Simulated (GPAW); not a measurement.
**BeCr3: relaxation of cell and atoms with PBEsol**

BeCr3:

```
Cr Be
1.0
     3.51121    0.00000    0.00000
     0.00000    3.51121    0.00000
     0.00000    0.00000    3.51121
Cr Be
3 1
Direct
  0.50000 0.50000 0.00000
  0.50000 0.00000 0.50000
  0.00000 0.50000 0.50000
  0.00000 0.00000 0.00000
```

The cell comes from a database or a generator and needn't be the stable form of this composition.

* Program: GPAW 26.7.0
* Task: relaxation of cell and atoms
* Functional: PBEsol
* Potentials or basis: PAW data sets generated in the run's folder for this functional
* Cutoff: 800 eV
* Basis: pw
* k mesh: 6 × 6 × 6
* Occupations: fermi-dirac, width 0.05 eV
* Spin: collinear spin, ferromagnetic start
* Starting moments: [3.0, 3.0, 3.0, 0.0] μB
* Target pressure: 10 GPa
* Maxiter: 150
* Optimizer: BFGS
* Fmax: 0.02 eV/Å
* Max steps: 60
* Target pressure: 10 GPa
* Convergence: density=1e-05 forces=0.0001

```json
{
 "Relaxed volume": "10.02 Å³/atom",
 "Relaxed cell": "a = 3.422 Å, b = 3.422 Å, c = 3.422 Å, α = 90.00°, β = 90.00°, γ = 90.00°",
 "Space group after relaxing (to 0.05 Å)": "Pm-3m (No. 221)",
 "Energy change on relaxing (the enthalpy is what falls)": "+3.0 meV/atom",
 "Ionic steps": "4",
 "Pressure after relaxing": "9.9 GPa",
 "Band gap on the k mesh": "none (metal or under the smearing width)",
 "Net moment": "0.00 μB per cell"
}
```

The path:
| step | energy change (eV) | largest force (eV/Å) | pressure (GPa) | volume (Å³) |
| --- | --- | --- | --- | --- |
| 1 | 0.0000 | 0.0000 | -8.21 | 43.29 |
| 2 | -0.0233 | 0.0000 | -5.51 | 42.72 |
| 3 | 0.0266 | 0.0000 | 11.40 | 39.86 |
| 4 | 0.0119 | 0.0000 | 9.91 | 40.07 |

Final structure:
```
Cr Be
1.0
     3.42202    0.00000    0.00000
     0.00000    3.42202    0.00000
     0.00000    0.00000    3.42202
Cr Be
3 1
Direct
  0.50000 0.50000 0.00000
  0.50000 0.00000 0.50000
  0.00000 0.50000 0.50000
  0.00000 0.00000 0.00000
```

Levels at points of the mesh, in eV from the Fermi level:
Spin up:
| k point | band 6 | band 7 | band 8 | band 9 | band 10 | band 11 | band 12 | band 13 | band 14 | band 15 |
| --- | --- | --- | --- | --- | --- | --- | --- | --- | --- | --- |
| (0.00, 0.00, 0.00) | -3.18 | -3.18 | 0.64 | 0.64 | 0.64 | 1.94 | 1.94 | 1.97 | 1.97 | 1.97 |
| (0.50, 0.00, 0.00) | -2.63 | -1.55 | -0.78 | -0.78 | -0.15 | -0.13 | 0.42 | 0.81 | 0.81 | 1.19 |
| (0.50, 0.50, 0.00) | -1.95 | -1.87 | -1.87 | -0.62 | -0.62 | 0.32 | 0.32 | 0.42 | 1.31 | 1.43 |
| (0.50, 0.50, 0.50) | -0.96 | -0.96 | -0.90 | -0.90 | -0.90 | 0.48 | 0.48 | 0.48 | 1.28 | 1.28 |
Spin down:
```csv
k point,band 7,band 8,band 9,band 10,band 11,band 12,band 13,band 14
"(0.00, 0.00, 0.00)",-3.18,0.64,0.64,0.64,1.94,1.94,1.97,1.97
"(0.50, 0.00, 0.00)",-1.55,-0.78,-0.78,-0.15,-0.13,0.42,0.81,0.81
"(0.50, 0.50, 0.00)",-1.87,-1.87,-0.62,-0.62,0.32,0.32,0.42,1.31
"(0.50, 0.50, 0.50)",-0.96,-0.90,-0.90,-0.90,0.48,0.48,0.48,1.28
```

Run time: 2.8 min on 1 thread of Arm Neoverse V2, with other jobs on the host, peak memory 0.3 GiB.

Caveat: each step starts from the last one's moments, so a moment once lost doesn't come back; the starting moments collapsed, and a magnetic state may lie lower; the real-space grid changes only in steps as the cell moves.
